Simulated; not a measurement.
# CH7GaSi: a spread of methods and bases, part 2 of 2

Gaussian basis; the settings change from run to run. Earlier steps stand in the parts before.

**7. MP2/cc-pVTZ**

Set apart from the defaults: multiplicity 3, atoms shaken by 0.15 Å, a grid of angular degree 23.

File in.yaml:

```yaml
crystal:
  periodic: [false, false, false]
  atoms:
    - {symbol: C, position_ang: [-1.490871, 0.694608, -0.534097]}
    - {symbol: Si, position_ang: [0.029866, -0.626934, -0.616485]}
    - {symbol: Ga, position_ang: [2.021976, -0.087139, 1.322686]}
    - {symbol: H, position_ang: [-2.026146, 0.166798, -1.315314]}
    - {symbol: H, position_ang: [-1.154935, 1.652495, -0.772673]}
    - {symbol: H, position_ang: [-2.018003, 0.313408, 0.303868]}
    - {symbol: H, position_ang: [0.671692, -0.697209, -1.573781]}
    - {symbol: H, position_ang: [-0.498911, -1.884496, -0.460985]}
    - {symbol: H, position_ang: [1.308613, 1.012137, 2.446417]}
    - {symbol: H, position_ang: [3.174100, -0.733530, 1.618850]}
basis:
  gaussian: {orbitals: cc-pVTZ, final_grid: {core_spheres: 8, valence_spheres: 7, degree: 23}}
magnetization: {spin_polarized: true, initial_magnetization: 2}
hamiltonian: {xc: {name: HF}}
correlation: {method: mp2}
output: {forces: true}
```

Launch:

```console
$ dft run in.yaml --threads 2 --pin off --events-out ev --progress --plain --max-ram 4352MiB
```

Output, cut to the lines that bear on the results:

```text
Functional definition: HF
  name "HF"
  cite "Fock, Z. Phys. 61, 126 (1930) doi:10.1007/BF01340294"
  parent pbe
[...]
1180 factors; integrals over basis functions are off by at most 1.1e-3 eV
[...]
mean field -61333.36582965 eV, -2253.9596209912 hartree, gradient 2.4e-6 eV, S^2 2.008233; 1 other end points of the search recorded, 0 dependent functions left out
15 core orbitals not correlated: weight in the atoms' cores, before any rotation towards them, 1.000 or more for the frozen orbitals, at most 0.000 for the correlated occupied ones
reference -61333.36582965 eV, -2253.9596209912 hartree; 15, 13 occupied and 175, 177 virtual orbitals, 1180 factors
second order -12.42255518 eV of doubles, -0.00000000 eV of singles
[...]
Total energy: -61345.78838483 eV, -2254.4161414738 hartree
Atom 0 at    -1.490871     0.694608    -0.534097 Å, force     2.161472    -4.261777    -0.830658 eV/Å
Atom 1 at     0.029866    -0.626934    -0.616485 Å, force    -7.266541     3.483986    10.768210 eV/Å
Atom 2 at     2.021976    -0.087139     1.322686 Å, force    -4.056089     4.363601     0.231310 eV/Å
Atom 3 at    -2.026146     0.166798    -1.315314 Å, force    -0.257130     0.503961    -0.890214 eV/Å
Atom 4 at    -1.154935     1.652495    -0.772673 Å, force    -0.174687     1.589191     0.262675 eV/Å
Atom 5 at    -2.018003     0.313408     0.303868 Å, force    -0.364656     1.050590     1.390795 eV/Å
Atom 6 at     0.671692    -0.697209    -1.573781 Å, force     7.450162    -0.204005   -10.688170 eV/Å
Atom 7 at    -0.498911    -1.884496    -0.460985 Å, force    -1.160096    -2.340903     0.599230 eV/Å
Atom 8 at     1.308613     1.012137     2.446417 Å, force     0.168278    -1.344036    -1.416319 eV/Å
Atom 9 at     3.174100    -0.733530     1.618850 Å, force     3.499288    -2.840608     0.573140 eV/Å
Dipole moment:    -0.612690    -0.195292    -0.596115 e Å
```

Wall time 22 s (2 threads of Arm Neoverse V1, shared host); peak memory 0.87 GiB.

Largest force 13.450 eV/Å, dipole 4.21 D, ⟨S²⟩ 2.008.

**8. SVWN5/def2-TZVP**

Set apart from the defaults: atoms shaken by 0.08 Å, high accuracy.

File in.yaml:

```yaml
crystal:
  periodic: [false, false, false]
  atoms:
    - {symbol: C, position_ang: [-1.293854, 0.596242, -0.591763]}
    - {symbol: Si, position_ang: [0.093999, -0.641501, -0.476511]}
    - {symbol: Ga, position_ang: [1.799791, -0.152802, 1.271494]}
    - {symbol: H, position_ang: [-2.142148, 0.467007, -1.381081]}
    - {symbol: H, position_ang: [-1.047183, 1.771382, -0.890784]}
    - {symbol: H, position_ang: [-1.940580, 0.600651, 0.303600]}
    - {symbol: H, position_ang: [0.745854, -0.645953, -1.771733]}
    - {symbol: H, position_ang: [-0.480428, -1.891775, -0.365687]}
    - {symbol: H, position_ang: [1.677833, 1.139524, 2.286136]}
    - {symbol: H, position_ang: [3.014693, -1.018536, 1.356001]}
basis:
  gaussian: {orbitals: def2-TZVP}
hamiltonian: {xc: {name: SVWN5}}
accuracy: high
output: {forces: true}
```

Launched as before.

Output, cut to the lines that bear on the results:

```text
Functional definition: SVWN5
  name "SVWN5"
  cite "Dirac, Proc. Camb. Phil. Soc. 26, 376 (1930) doi:10.1017/S0305004100016108"
  cite "Slater, Phys. Rev. 81, 385 (1951) doi:10.1103/PhysRev.81.385"
  cite "Vosko, Wilk & Nusair, Can. J. Phys. 58, 1200 (1980) doi:10.1139/p80-159"
[...]
2887 factors; integrals over basis functions are off by at most 1.0e-8 eV
[...]
mean field -61281.15002399 eV, -2252.0407255262 hartree, gradient 2.0e-8 eV, S^2 0.000000; 0 other end points of the search recorded, 0 dependent functions left out
[...]
reference -61281.15002825 eV, -2252.0407256829 hartree; 29, 29 occupied and 129, 129 virtual orbitals, 2887 factors
Total energy: -61281.15002825 eV, -2252.0407256829 hartree
Atom 0 at    -1.293854     0.596242    -0.591763 Å, force    -1.690630     2.927160    -1.719211 eV/Å
Atom 1 at     0.093999    -0.641501    -0.476511 Å, force     0.774132     2.747158     0.590818 eV/Å
Atom 2 at     1.799791    -0.152802     1.271494 Å, force    -1.567383     1.177966    -0.161415 eV/Å
Atom 3 at    -2.142148     0.467007    -1.381081 Å, force     1.470245    -0.563149     0.651076 eV/Å
Atom 4 at    -1.047183     1.771382    -0.890784 Å, force    -0.075425    -2.730699     1.141628 eV/Å
Atom 5 at    -1.940580     0.600651     0.303600 Å, force     0.409940     0.259567     0.315690 eV/Å
Atom 6 at     0.745854    -0.645953    -1.771733 Å, force     0.639518    -0.029828    -0.798182 eV/Å
Atom 7 at    -0.480428    -1.891775    -0.365687 Å, force    -0.983293    -2.390163     0.408455 eV/Å
Atom 8 at     1.677833     1.139524     2.286136 Å, force     0.024930    -0.694507    -0.549310 eV/Å
Atom 9 at     3.014693    -1.018536     1.356001 Å, force     0.997967    -0.703505     0.120452 eV/Å
Dipole moment:    -0.105855     0.028422     0.010525 e Å
```

Wall time 10 s (2 threads of Arm Neoverse V1, shared host); peak memory 0.54 GiB.

Largest force 3.792 eV/Å, dipole 0.53 D.

**9. SPW92/aug-cc-pVTZ**

File in.yaml:

```yaml
crystal:
  periodic: [false, false, false]
  atoms:
    - {symbol: C, position_ang: [-1.382770, 0.623708, -0.571789]}
    - {symbol: Si, position_ang: [0.049058, -0.591804, -0.492077]}
    - {symbol: Ga, position_ang: [1.659033, -0.126454, 1.245362]}
    - {symbol: H, position_ang: [-2.074240, 0.360866, -1.375441]}
    - {symbol: H, position_ang: [-1.020341, 1.638176, -0.751930]}
    - {symbol: H, position_ang: [-1.938855, 0.629612, 0.368255]}
    - {symbol: H, position_ang: [0.762773, -0.610640, -1.804693]}
    - {symbol: H, position_ang: [-0.479453, -1.974458, -0.288069]}
    - {symbol: H, position_ang: [1.504815, 1.100241, 2.224506]}
    - {symbol: H, position_ang: [2.919981, -1.049257, 1.445864]}
basis:
  gaussian: {orbitals: aug-cc-pVTZ}
hamiltonian: {xc: {name: SPW92}}
```

The command is unchanged.

Output:

```text
Functional definition: SPW92
  name "SPW92"
  cite "Dirac, Proc. Camb. Phil. Soc. 26, 376 (1930) doi:10.1017/S0305004100016108"
  cite "Slater, Phys. Rev. 81, 385 (1951) doi:10.1103/PhysRev.81.385"
  cite "Perdew & Wang, Phys. Rev. B 45, 13244 (1992) doi:10.1103/PhysRevB.45.13244"
  exchange = slater_x
  correlation = pw_c
1416 factors; their error is unknown
mean field evaluation 1: about -61270.5196 eV, gradient 7.4e1 eV
mean field evaluation 2: about -61213.0139 eV, gradient 1.2e2 eV
mean field evaluation 4: about -61282.1190 eV, gradient 1.1e1 eV
mean field evaluation 8: about -61282.4549 eV, gradient 1.0e-1 eV
mean field evaluation 16: about -61282.4303 eV, gradient 2.5e-4 eV
mean field -61282.43025606 eV, -2252.0877731870 hartree, gradient 5.1e-5 eV, S^2 0.000000; 0 other end points of the search recorded, 0 dependent functions left out
reference -61282.43032787 eV, -2252.0877758261 hartree; 29, 29 occupied and 287, 287 virtual orbitals, 1416 factors
Total energy: -61282.43032787 eV, -2252.0877758261 hartree
```

Run time: 4.5 s. Hardware: 2 threads of Arm Neoverse V1, shared host; peak memory 0.48 GiB.

**10. LC-wPBE/6-31G**

Set apart from the defaults: charge -1, multiplicity 2, atoms shaken by 0.03 Å, high accuracy.

File in.yaml:

```yaml
crystal:
  periodic: [false, false, false]
  atoms:
    - {symbol: C, position_ang: [-1.394180, 0.630262, -0.609729]}
    - {symbol: Si, position_ang: [0.048189, -0.629263, -0.494883]}
    - {symbol: Ga, position_ang: [1.658040, -0.112726, 1.233617]}
    - {symbol: H, position_ang: [-2.078648, 0.321079, -1.417648]}
    - {symbol: H, position_ang: [-1.004628, 1.623951, -0.753118]}
    - {symbol: H, position_ang: [-1.965290, 0.618549, 0.404402]}
    - {symbol: H, position_ang: [0.763660, -0.606632, -1.772160]}
    - {symbol: H, position_ang: [-0.482861, -1.982100, -0.351561]}
    - {symbol: H, position_ang: [1.516271, 1.100724, 2.208932]}
    - {symbol: H, position_ang: [2.952581, -1.075469, 1.419002]}
basis:
  gaussian: {orbitals: 6-31G}
total_charge: -1
magnetization: {spin_polarized: true, initial_magnetization: 1}
hamiltonian: {xc: {name: LC-wPBE}}
accuracy: high
output: {forces: true}
```

Same command.

Output, cut to the lines that bear on the results:

```text
Functional definition: LC-wPBE
  name "LC-wPBE"
  cite "Vydrov & Scuseria, J. Chem. Phys. 125, 234109 (2006) doi:10.1063/1.2409292"
  cite "Heyd & Scuseria, J. Chem. Phys. 120, 7274 (2004) doi:10.1063/1.1668634"
  cite "Ernzerhof & Perdew, J. Chem. Phys. 109, 3313 (1998) doi:10.1063/1.476928"
  cite "Perdew, Burke & Ernzerhof, Phys. Rev. Lett. 77, 3865 (1996) doi:10.1103/PhysRevLett.77.3865"
  parent pbe
[...]
1462 factors; integrals over basis functions are off by at most 6.3e-9 eV
505 factors; integrals over basis functions are off by at most 2.1e-9 eV
[...]
mean field -61385.47956294 eV, -2255.8747653654 hartree, gradient 5.6e-8 eV, S^2 0.756509; 0 other end points of the search recorded, 0 dependent functions left out
[...]
reference -61385.47956294 eV, -2255.8747653654 hartree; 30, 29 occupied and 35, 36 virtual orbitals, 1462 factors
Total energy: -61385.47956294 eV, -2255.8747653654 hartree
Atom 0 at    -1.394180     0.630262    -0.609729 Å, force    -1.339674    -1.055877     1.573084 eV/Å
Atom 1 at     0.048189    -0.629263    -0.494883 Å, force     0.985780     1.131672     1.500907 eV/Å
Atom 2 at     1.658040    -0.112726     1.233617 Å, force     0.404990    -0.365789     0.029848 eV/Å
Atom 3 at    -2.078648     0.321079    -1.417648 Å, force     0.037270     0.430423     0.248225 eV/Å
Atom 4 at    -1.004628     1.623951    -0.753118 Å, force     0.096244     0.480114    -0.215364 eV/Å
Atom 5 at    -1.965290     0.618549     0.404402 Å, force     0.897734     0.040587    -1.803574 eV/Å
Atom 6 at     0.763660    -0.606632    -1.772160 Å, force     0.141119    -0.108325    -1.108926 eV/Å
Atom 7 at    -0.482861    -1.982100    -0.351561 Å, force    -0.650894    -0.924603    -0.155511 eV/Å
Atom 8 at     1.516271     1.100724     2.208932 Å, force    -0.111270     0.092882     0.037827 eV/Å
Atom 9 at     2.952581    -1.075469     1.419002 Å, force    -0.461299     0.278915    -0.106516 eV/Å
Dipole moment:    -0.751876     0.091085    -0.505921 e Å
```

Wall time 9 s (2 threads of Arm Neoverse V1, shared host); peak memory 0.3 GiB.

Largest force 2.320 eV/Å, ⟨S²⟩ 0.757.

**11. The runs in one table**

```
             level  charge  multiplicity  geometry  functions  energy (eV)   time
    r2SCAN/pcseg-2      -1             2   relaxed        205   -61407.053   21 s
    SVWN5/def2-SVP       0             1    scaled         99   -61264.610  2.6 s
r2SCAN/aug-cc-pVTZ       0             3   relaxed        316   -61403.281   46 s
 HSE06/aug-pcseg-2       1             2   relaxed        316   -61387.219   38 s
  revPBE/def2-TZVP       0             1   relaxed        158   -61401.131  9.5 s
       MP2/cc-pVTZ       0             3    shaken        205   -61345.788   22 s
   SVWN5/def2-TZVP       0             1    shaken        158   -61281.150   10 s
 SPW92/aug-cc-pVTZ       0             1   relaxed        316   -61282.430  4.5 s
     LC-wPBE/6-31G      -1             2    shaken         65   -61385.480    9 s
```

**12. Outcome**

The summary covers parts 1 to 2.

| quantity | value |
| --- | --- |
| runs | 9 |
| quickest | SVWN5/def2-SVP, 2.6 s |
| slowest | r2SCAN/aug-cc-pVTZ, 46 s |
| spread of total energies, same state and geometry | 118.7 eV |

In words: r2SCAN/aug-cc-pVTZ took 18 times as long as SVWN5/def2-SVP. The jobs differ in tasks and options as well as level. Total energies at one charge and spin differ by 119 eV between levels, so only differences within one level mean anything.
